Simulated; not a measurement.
# C2H5BSn: a spread of methods and bases

How do the results and run time of C2H5BSn respond when the settings are drawn wide?

Method: the settings change from run to run; program: unnamed code, Gaussian basis.

1 further run of the same task is left out (for a known fault of the program).

### 1 The molecule

An earlier PBE0-D4 in a triple-zeta def2 set relaxation fixed the geometry. Sn takes a core potential in def2 sets; no spin-orbit term is included.

SMILES `[BH2][SnH2][C]#C`, 9 atoms, charge 0, spin multiplicity 1.

Atoms are counted from 1 here; the program's logs count them from 0.

Bond lengths: B1–Sn2 2.242 Å, B1–H5 1.194 Å, B1–H6 1.192 Å, Sn2–C3 2.089 Å, Sn2–H7 1.708 Å, Sn2–H8 1.708 Å, C3–C4 1.207 Å, C4–H9 1.066 Å. Angles: Sn2–B1–H5 119.8°, Sn2–B1–H6 121.1°, H5–B1–H6 119.2°, B1–Sn2–C3 111.2°, B1–Sn2–H7 112.4°, B1–Sn2–H8 112.3°, C3–Sn2–H7 106.4°, C3–Sn2–H8 106.4°, H7–Sn2–H8 107.9°, Sn2–C3–C4 178.4°, C3–C4–H9 179.7°.

As a file:

```tsv
atom	x (Å)	y (Å)	z (Å)
B1	-1.1385	1.3965	-0.9934
Sn2	0.0855	-0.4702	-0.7844
C3	0.7719	-0.7073	1.1748
C4	1.1529	-0.8152	2.3151
H5	-1.6063	1.6828	-2.0536
H6	-1.3321	2.1128	-0.0602
H7	1.4723	-0.4527	-1.7815
H8	-0.8090	-1.8775	-1.1547
H9	1.4919	-0.9154	3.3208
```

### 2 r2SCANh/def2-mTZVPP

Set apart from the defaults: unrestricted orbitals, atoms shaken by 0.03 Å, D3(BJ) with three-body dispersion.

Contents of in.yaml:

```yaml
crystal:
  periodic: [false, false, false]
  atoms:
    - {symbol: B, position_ang: [-1.139889, 1.401843, -0.986948]}
    - {symbol: Sn, position_ang: [0.100773, -0.419532, -0.771451]}
    - {symbol: C, position_ang: [0.805025, -0.698947, 1.179375]}
    - {symbol: C, position_ang: [1.148667, -0.810364, 2.277526]}
    - {symbol: H, position_ang: [-1.662158, 1.664653, -2.049083]}
    - {symbol: H, position_ang: [-1.387875, 2.141569, -0.065386]}
    - {symbol: H, position_ang: [1.473793, -0.480641, -1.789097]}
    - {symbol: H, position_ang: [-0.818041, -1.888500, -1.174627]}
    - {symbol: H, position_ang: [1.476888, -0.926308, 3.274513]}
basis:
  gaussian: {orbitals: def2-mTZVPP}
magnetization: {spin_polarized: true, initial_magnetization: 0}
hamiltonian: {xc: {name: r2SCANh}, dispersion: d3bjatm}
```

The run is started by

```sh
$ dft run in.yaml --threads 2 --pin off --events-out ev --progress --plain --max-ram 4352MiB
```

Output:

```text
Functional definition: r2SCANh
  name "r2SCANh"
  cite "Bursch, Neugebauer, Ehlert & Grimme, J. Chem. Phys. 156, 134105 (2022) doi:10.1063/5.0086040"
  cite "Furness, Kaplan, Ning, Perdew & Sun, J. Phys. Chem. Lett. 11, 8208 (2020) doi:10.1021/acs.jpclett.0c02405"
  cite "Furness, Kaplan, Ning, Perdew & Sun, J. Phys. Chem. Lett. 11, 9248 (2020) doi:10.1021/acs.jpclett.0c03077"
  parent r2scan
  parameter a = 0.1
  parameter k0 = 0.174
  parameter k1 = 0.065
  parameter a1 = 4.9479
  exchange = (1 - a)*r2scan_x(k0 = k0, k1 = k1, a1 = a1) + a*exact_x
  correlation = r2scan_c
1209 factors; their error is unknown
mean field evaluation 1: about -8652.9773 eV, gradient 3.7e1 eV
mean field evaluation 2: about -8631.7182 eV, gradient 6.5e1 eV
mean field evaluation 4: about -8659.7396 eV, gradient 6.1e0 eV
mean field evaluation 8: about -8659.9560 eV, gradient 1.5e-1 eV
mean field evaluation 16: about -8659.9740 eV, gradient 7.6e-5 eV
mean field -8659.97396388 eV, -318.2481732314 hartree, gradient 7.6e-5 eV, S^2 0.000000; 0 other end points of the search recorded, 0 dependent functions left out
reference -8659.97398516 eV, -318.2481740135 hartree; 22, 22 occupied and 96, 96 virtual orbitals, 1209 factors
Total energy: -8660.02737625 eV, -318.2501360997 hartree
```

Run time: 5.5 s. Hardware: 2 threads of Arm Neoverse V2, shared host.

⟨S²⟩ 0.000.

### 3 RPA/def2-TZVPD

This run has charge -1, multiplicity 2, restricted open-shell orbitals, finite nuclei, a point charge of 1.00 e beside it.

Contents of in.yaml:

```yaml
crystal:
  periodic: [false, false, false]
  atoms:
    - {symbol: B, position_ang: [-1.138473, 1.396521, -0.993425]}
    - {symbol: Sn, position_ang: [0.085490, -0.470209, -0.784417]}
    - {symbol: C, position_ang: [0.771918, -0.707287, 1.174792]}
    - {symbol: C, position_ang: [1.152851, -0.815234, 2.315058]}
    - {symbol: H, position_ang: [-1.606263, 1.682784, -2.053607]}
    - {symbol: H, position_ang: [-1.332140, 2.112803, -0.060184]}
    - {symbol: H, position_ang: [1.472269, -0.452726, -1.781465]}
    - {symbol: H, position_ang: [-0.808960, -1.877527, -1.154656]}
    - {symbol: H, position_ang: [1.491910, -0.915426, 3.320805]}
basis:
  gaussian: {orbitals: def2-TZVPD, nuclear_model: gaussian, point_charges: [{charge: 1.00, position_ang: [5.777, -0.524, -0.303]}]}
total_charge: -1
magnetization: {spin_polarized: false, initial_magnetization: 1}
hamiltonian: {xc: {name: HF}}
correlation: {method: rpa}
```

Launched as before.

Output (excerpt; [...] marks lines left out):

```text
Functional definition: HF
  name "HF"
  cite "Fock, Z. Phys. 61, 126 (1930) doi:10.1007/BF01340294"
  parent pbe
[...]
1580 factors; integrals over basis functions are off by at most 7.6e-4 eV
[...]
mean field -8617.69860816 eV, -316.6945825641 hartree, gradient 6.9e-6 eV, S^2 0.750000; 7 other end points of the search recorded, 0 dependent functions left out
[...]
7 core orbitals not correlated: weight in the atoms' cores, before any rotation towards them, 1.000 or more for the frozen orbitals, at most 0.000 for the correlated occupied ones
reference -8617.69860816 eV, -316.6945825641 hartree; 16, 15 occupied and 189, 190 virtual orbitals, 1580 factors
Total energy: -8640.71346141 eV, -317.5403628208 hartree
```

It took 32 s on 2 threads of Arm Neoverse V2, shared host; peak memory 0.71 GiB.

### 4 PBE0-DH/def2-SVP

in.yaml: that of step 3 with these lines changed.

```diff
@@ -13,6 +13,3 @@
 basis:
-  gaussian: {orbitals: def2-TZVPD, nuclear_model: gaussian, point_charges: [{charge: 1.00, position_ang: [5.777, -0.524, -0.303]}]}
-total_charge: -1
-magnetization: {spin_polarized: false, initial_magnetization: 1}
-hamiltonian: {xc: {name: HF}}
-correlation: {method: rpa}
+  gaussian: {orbitals: def2-SVP}
+hamiltonian: {xc: {name: PBE0-DH}}
```

Same command.

Output (excerpt; [...] marks lines left out):

```text
Functional definition: PBE0-DH
  name "PBE0-DH"
  cite "Brémond & Adamo, J. Chem. Phys. 135, 024106 (2011) doi:10.1063/1.3604569"
  cite "Perdew, Burke & Ernzerhof, Phys. Rev. Lett. 77, 3865 (1996) doi:10.1103/PhysRevLett.77.3865"
[...]
1037 factors; integrals over basis functions are off by at most 1.2e-3 eV
[...]
mean field -8648.88274167 eV, -317.8405783332 hartree, gradient 1.2e-6 eV, S^2 0.000000; 0 other end points of the search recorded, 0 dependent functions left out
7 core orbitals not correlated: weight in the atoms' cores, before any rotation towards them, 1.000 or more for the frozen orbitals, at most 0.000 for the correlated occupied ones
reference -8648.88276241 eV, -317.8405790954 hartree; 15, 15 occupied and 71, 71 virtual orbitals, 1037 factors
second order -15.37538461 eV of doubles, -0.00000000 eV of singles
Total energy: -8650.80468549 eV, -317.9112084657 hartree
```

Run time: 2.2 s. Hardware: 2 threads of Arm Neoverse V2, shared host.

### 5 BLYP/def2-SVP

Options: finite nuclei, D3(BJ) dispersion.

in.yaml: that of step 4 with these lines changed.

```diff
@@ -13,3 +13,4 @@
 basis:
-  gaussian: {orbitals: def2-SVP}
-hamiltonian: {xc: {name: PBE0-DH}}
+  gaussian: {orbitals: def2-SVP, nuclear_model: gaussian}
+hamiltonian: {xc: {name: BLYP}, dispersion: d3bj}
+output: {forces: true}
```

Launched as before.

Output (excerpt; [...] marks lines left out):

```text
Functional definition: BLYP
  name "BLYP"
  cite "Becke, Phys. Rev. A 38, 3098 (1988) doi:10.1103/PhysRevA.38.3098"
  cite "Lee, Yang & Parr, Phys. Rev. B 37, 785 (1988) doi:10.1103/PhysRevB.37.785"
[...]
1051 factors; their error is unknown
[...]
mean field -8654.07989602 eV, -318.0315702329 hartree, gradient 3.6e-5 eV, S^2 0.000000; 0 other end points of the search recorded, 0 dependent functions left out
[...]
reference -8654.08026700 eV, -318.0315838660 hartree; 22, 22 occupied and 71, 71 virtual orbitals, 1051 factors
Total energy: -8654.46160367 eV, -318.0455977301 hartree
Atom 0 at    -1.138473     1.396521    -0.993425 Å, force     0.048589    -0.082993    -0.012829 eV/Å
Atom 1 at     0.085490    -0.470209    -0.784417 Å, force    -0.127530     0.139176    -0.147610 eV/Å
Atom 2 at     0.771918    -0.707287     1.174792 Å, force    -0.502777     0.122115    -1.551244 eV/Å
Atom 3 at     1.152851    -0.815234     2.315058 Å, force     0.515443    -0.145905     1.543636 eV/Å
Atom 4 at    -1.606263     1.682784    -2.053607 Å, force    -0.163162     0.098186    -0.373068 eV/Å
Atom 5 at    -1.332140     2.112803    -0.060184 Å, force    -0.059786     0.241001     0.333757 eV/Å
Atom 6 at     1.472269    -0.452726    -1.781465 Å, force     0.293044    -0.011129    -0.228332 eV/Å
Atom 7 at    -0.808960    -1.877527    -1.154656 Å, force    -0.182920    -0.308416    -0.097510 eV/Å
Atom 8 at     1.491910    -0.915426     3.320805 Å, force     0.179098    -0.052036     0.533199 eV/Å
Dipole moment:    -0.119462     0.152095    -0.089033 e Å
```

It took 1.1 s on 2 threads of Arm Neoverse V2, shared host.

Largest force 1.635 eV/Å, dipole 1.02 D.

### 6 BHLYP/def2-mTZVP

Options: multiplicity 3, D4 dispersion, relativity set to scalar, the search for lower states set to off.

in.yaml: that of step 5 with these lines changed.

```diff
@@ -13,4 +13,6 @@
 basis:
-  gaussian: {orbitals: def2-SVP, nuclear_model: gaussian}
-hamiltonian: {xc: {name: BLYP}, dispersion: d3bj}
+  gaussian: {orbitals: def2-mTZVP}
+magnetization: {spin_polarized: true, initial_magnetization: 2}
+hamiltonian: {xc: {name: BHLYP}, dispersion: d4, pseudopotentials: {relativity: scalar}}
+scf: {lower_state_search: off}
 output: {forces: true}
```

Launched as before.

Output (excerpt; [...] marks lines left out):

```text
Functional definition: BHLYP
  name "BHLYP"
  cite "Becke, J. Chem. Phys. 98, 1372 (1993) doi:10.1063/1.464304"
  cite "Becke, Phys. Rev. A 38, 3098 (1988) doi:10.1103/PhysRevA.38.3098"
  cite "Lee, Yang & Parr, Phys. Rev. B 37, 785 (1988) doi:10.1103/PhysRevB.37.785"
[...]
1138 factors; integrals over basis functions are off by at most 8.8e-4 eV
[...]
mean field -8654.31700522 eV, -318.0402838351 hartree, gradient 9.4e-6 eV, S^2 2.009963; 0 other end points of the search recorded, 0 dependent functions left out
[...]
reference -8654.31721184 eV, -318.0402914281 hartree; 23, 21 occupied and 85, 87 virtual orbitals, 1138 factors
Total energy: -8654.55523832 eV, -318.0490387400 hartree
Relativity: scalar
Atom 0 at    -1.138473     1.396521    -0.993425 Å, force    -1.563681     2.372503    -0.296065 eV/Å
Atom 1 at     0.085490    -0.470209    -0.784417 Å, force     0.752641    -1.051220     0.349210 eV/Å
Atom 2 at     0.771918    -0.707287     1.174792 Å, force     0.126632     0.139002     0.776374 eV/Å
Atom 3 at     1.152851    -0.815234     2.315058 Å, force    -0.218239     0.076587    -0.619281 eV/Å
Atom 4 at    -1.606263     1.682784    -2.053607 Å, force     0.579048    -1.037084    -0.255079 eV/Å
Atom 5 at    -1.332140     2.112803    -0.060184 Å, force     0.689937    -0.881858     0.508451 eV/Å
Atom 6 at     1.472269    -0.452726    -1.781465 Å, force    -0.013668     0.261573    -0.098813 eV/Å
Atom 7 at    -0.808960    -1.877527    -1.154656 Å, force    -0.254755     0.110034    -0.032288 eV/Å
Atom 8 at     1.491910    -0.915426     3.320805 Å, force    -0.097914     0.010463    -0.332510 eV/Å
Dipole moment:     0.274631    -0.383096     0.127999 e Å
Checks for a lower state left out: stability, starts, cluster_reference, orbital_swaps, neighbouring_geometries, increment
```

Run time: 3.1 s. Hardware: 2 threads of Arm Neoverse V2, shared host.

Largest force 2.857 eV/Å, dipole 2.35 D, ⟨S²⟩ 2.010.

### 7 r2SCANh/def2-SVP

This run has charge +1, multiplicity 2.

in.yaml: that of step 6 with these lines changed.

```diff
@@ -13,6 +13,6 @@
 basis:
-  gaussian: {orbitals: def2-mTZVP}
-magnetization: {spin_polarized: true, initial_magnetization: 2}
-hamiltonian: {xc: {name: BHLYP}, dispersion: d4, pseudopotentials: {relativity: scalar}}
-scf: {lower_state_search: off}
+  gaussian: {orbitals: def2-SVP}
+total_charge: 1
+magnetization: {spin_polarized: true, initial_magnetization: 1}
+hamiltonian: {xc: {name: r2SCANh}}
 output: {forces: true}
```

The command is unchanged.

Output (excerpt; [...] marks lines left out):

```text
Functional definition: r2SCANh
  name "r2SCANh"
  cite "Bursch, Neugebauer, Ehlert & Grimme, J. Chem. Phys. 156, 134105 (2022) doi:10.1063/5.0086040"
  cite "Furness, Kaplan, Ning, Perdew & Sun, J. Phys. Chem. Lett. 11, 8208 (2020) doi:10.1021/acs.jpclett.0c02405"
  cite "Furness, Kaplan, Ning, Perdew & Sun, J. Phys. Chem. Lett. 11, 9248 (2020) doi:10.1021/acs.jpclett.0c03077"
  parent r2scan
[...]
1037 factors; integrals over basis functions are off by at most 1.2e-3 eV
[...]
mean field -8647.42292065 eV, -317.7869309002 hartree, gradient 9.1e-6 eV, S^2 0.759580; 4 other end points of the search recorded, 0 dependent functions left out
[...]
reference -8647.42293351 eV, -317.7869313726 hartree; 22, 21 occupied and 71, 72 virtual orbitals, 1037 factors
Total energy: -8647.42293351 eV, -317.7869313726 hartree
Atom 0 at    -1.138473     1.396521    -0.993425 Å, force    -0.860610     1.337303    -0.089887 eV/Å
Atom 1 at     0.085490    -0.470209    -0.784417 Å, force     0.780514    -1.329946    -0.185402 eV/Å
Atom 2 at     0.771918    -0.707287     1.174792 Å, force    -1.185629     0.457507    -3.273000 eV/Å
Atom 3 at     1.152851    -0.815234     2.315058 Å, force     0.889728    -0.228038     2.718459 eV/Å
Atom 4 at    -1.606263     1.682784    -2.053607 Å, force     0.191019    -0.481584    -0.403315 eV/Å
Atom 5 at    -1.332140     2.112803    -0.060184 Å, force     0.267084    -0.220717     0.473603 eV/Å
Atom 6 at     1.472269    -0.452726    -1.781465 Å, force    -0.006764     0.360708     0.065701 eV/Å
Atom 7 at    -0.808960    -1.877527    -1.154656 Å, force    -0.280575     0.189897     0.140801 eV/Å
Atom 8 at     1.491910    -0.915426     3.320805 Å, force     0.205233    -0.085130     0.553040 eV/Å
Dipole moment:    -0.070646     0.311679     0.451750 e Å
```

Wall time 12 s (2 threads of Arm Neoverse V2, shared host).

Largest force 3.511 eV/Å, ⟨S²⟩ 0.760.

### 8 wPBEh/x2c-TZVPPall

Options: atoms shaken by 0.15 Å, a point charge of 2.00 e beside it.

Contents of in.yaml:

```yaml
crystal:
  periodic: [false, false, false]
  atoms:
    - {symbol: B, position_ang: [-1.317192, 1.285628, -1.103107]}
    - {symbol: Sn, position_ang: [-0.105632, -0.204284, -0.872718]}
    - {symbol: C, position_ang: [0.417120, -0.556820, 1.255324]}
    - {symbol: C, position_ang: [0.966200, -0.780627, 2.299845]}
    - {symbol: H, position_ang: [-1.515492, 1.644379, -2.136508]}
    - {symbol: H, position_ang: [-1.320295, 2.151040, -0.132418]}
    - {symbol: H, position_ang: [1.434550, -0.387873, -1.675197]}
    - {symbol: H, position_ang: [-0.615145, -1.826686, -1.012876]}
    - {symbol: H, position_ang: [1.688127, -1.056561, 3.567825]}
basis:
  gaussian: {orbitals: x2c-TZVPPall, point_charges: [{charge: 2.00, position_ang: [5.416, 0.090, 0.718]}]}
hamiltonian: {xc: {name: wPBEh}}
output: {forces: true}
```

The command is unchanged.

Output (excerpt; [...] marks lines left out):

```text
Functional definition: wPBEh
  name "wPBEh"
  cite "Heyd, Scuseria & Ernzerhof, J. Chem. Phys. 118, 8207 (2003) doi:10.1063/1.1564060"
  cite "Krukau, Vydrov, Izmaylov & Scuseria, J. Chem. Phys. 125, 224106 (2006) doi:10.1063/1.2404663"
  cite "Heyd & Scuseria, J. Chem. Phys. 120, 7274 (2004) doi:10.1063/1.1668634"
  cite "Ernzerhof & Perdew, J. Chem. Phys. 109, 3313 (1998) doi:10.1063/1.476928"
  cite "Perdew, Burke & Ernzerhof, Phys. Rev. Lett. 77, 3865 (1996) doi:10.1103/PhysRevLett.77.3865"
  parent pbe
[...]
1493 factors; their error is unknown
116 factors; integrals over basis functions are off by at most 4.9e-7 eV
[...]
mean field -170888.16429429 eV, -6280.0242056573 hartree, gradient 3.8e-5 eV, S^2 0.000000; 0 other end points of the search recorded, 0 dependent functions left out
[...]
reference -170888.16434252 eV, -6280.0242074296 hartree; 36, 36 occupied and 187, 187 virtual orbitals, 1493 factors
Total energy: -170888.16434252 eV, -6280.0242074296 hartree
Relativity: scalar
Atom 0 at    -1.317192     1.285628    -1.103107 Å, force    -1.462290     5.627542     2.459665 eV/Å
Atom 1 at    -0.105632    -0.204284    -0.872718 Å, force     3.192307    -5.706196     1.941321 eV/Å
Atom 2 at     0.417120    -0.556820     1.255324 Å, force    -0.081902     0.735192    -2.148356 eV/Å
Atom 3 at     0.966200    -0.780627     2.299845 Å, force     3.827346    -1.220018     5.968981 eV/Å
Atom 4 at    -1.515492     1.644379    -2.136508 Å, force    -1.107456     0.694224    -1.967461 eV/Å
Atom 5 at    -1.320295     2.151040    -0.132418 Å, force    -0.594453    -1.446523    -1.470176 eV/Å
Atom 6 at     1.434550    -0.387873    -1.675197 Å, force    -0.153198     0.417414     0.245119 eV/Å
Atom 7 at    -0.615145    -1.826686    -1.012876 Å, force    -0.159314    -0.015082    -0.317469 eV/Å
Atom 8 at     1.688127    -1.056561     3.567825 Å, force    -3.100859     0.995438    -4.745265 eV/Å
Dipole moment:    -0.741072     0.274461    -0.452314 e Å
```

It took 9 s on 2 threads of Arm Neoverse V2, shared host; peak memory 0.69 GiB.

Largest force 7.195 eV/Å, dipole 4.37 D.

### 9 revPBE0/def2-SVP

This run has a grid of angular degree 11.

Contents of in.yaml:

```yaml
crystal:
  periodic: [false, false, false]
  atoms:
    - {symbol: B, position_ang: [-1.138473, 1.396521, -0.993425]}
    - {symbol: Sn, position_ang: [0.085490, -0.470209, -0.784417]}
    - {symbol: C, position_ang: [0.771918, -0.707287, 1.174792]}
    - {symbol: C, position_ang: [1.152851, -0.815234, 2.315058]}
    - {symbol: H, position_ang: [-1.606263, 1.682784, -2.053607]}
    - {symbol: H, position_ang: [-1.332140, 2.112803, -0.060184]}
    - {symbol: H, position_ang: [1.472269, -0.452726, -1.781465]}
    - {symbol: H, position_ang: [-0.808960, -1.877527, -1.154656]}
    - {symbol: H, position_ang: [1.491910, -0.915426, 3.320805]}
basis:
  gaussian: {orbitals: def2-SVP, final_grid: {core_spheres: 5, valence_spheres: 4, degree: 11}}
hamiltonian: {xc: {name: revPBE0}}
```

The command is unchanged.

Output:

```text
Functional definition: revPBE0
  name "revPBE0"
  cite "Zhang & Yang, Phys. Rev. Lett. 80, 890 (1998) doi:10.1103/PhysRevLett.80.890"
  cite "Adamo & Barone, J. Chem. Phys. 110, 6158 (1999) doi:10.1063/1.478522"
  cite "Perdew, Burke & Ernzerhof, Phys. Rev. Lett. 77, 3865 (1996) doi:10.1103/PhysRevLett.77.3865"
  parameter a = 0.25
  parameter kappa = 1.245
  parameter beta = 0.06672455060314922
  exchange = (1 - a)*pbe_x(kappa = kappa, mu = beta*pi^2/3) + a*exact_x
  correlation = pbe_c(beta = beta)
1114 factors; their error is unknown
mean field evaluation 1: about -8653.1683 eV, gradient 3.7e1 eV
mean field evaluation 2: about -8652.5389 eV, gradient 4.0e1 eV
mean field evaluation 4: about -8657.1529 eV, gradient 1.9e0 eV
mean field evaluation 8: about -8657.1613 eV, gradient 3.1e-2 eV
mean field evaluation 16: about -8657.2337 eV, gradient 4.7e-5 eV
mean field -8657.23366943 eV, -318.1474692679 hartree, gradient 4.7e-5 eV, S^2 0.000000; 0 other end points of the search recorded, 0 dependent functions left out
reference -8657.23369208 eV, -318.1474701000 hartree; 22, 22 occupied and 71, 71 virtual orbitals, 1114 factors
Total energy: -8657.23369208 eV, -318.1474701000 hartree
```

It took 0.6 s on 2 threads of Arm Neoverse V2, shared host.

### 10 The runs in one table

```tsv
level	charge	multiplicity	geometry	functions	energy (eV)	time
r2SCANh/def2-mTZVPP	0	1	shaken	118	-8660.027	5.5 s
RPA/def2-TZVPD	-1	2	relaxed, point charge	212	-8640.713	32 s
PBE0-DH/def2-SVP	0	1	relaxed	93	-8650.805	2.2 s
BLYP/def2-SVP	0	1	relaxed	93	-8654.462	1.1 s
BHLYP/def2-mTZVP	0	3	relaxed	108	-8654.555	3.1 s
r2SCANh/def2-SVP	1	2	relaxed	93	-8647.423	12 s
wPBEh/x2c-TZVPPall	0	1	shaken, point charge	223	-170888.164	9 s
revPBE0/def2-SVP	0	1	relaxed	93	-8657.234	0.6 s
```

### 11 Outcome

| quantity | value |
| --- | --- |
| runs | 8 |
| quickest | revPBE0/def2-SVP, 0.6 s |
| slowest | RPA/def2-TZVPD, 32 s |
| spread of total energies, same state and geometry | 6.4 eV |

What this shows: Run time spans a factor of 53, from revPBE0/def2-SVP to RPA/def2-TZVPD. The jobs differ in tasks and options as well as level. The totals spread over 6 eV; they can't be compared across methods or bases. At the PBE0-D4/def2-TZVP geometry and in the same state, runs without warnings or point charges leave forces up to 1.64 eV/Å (BLYP/def2-SVP).
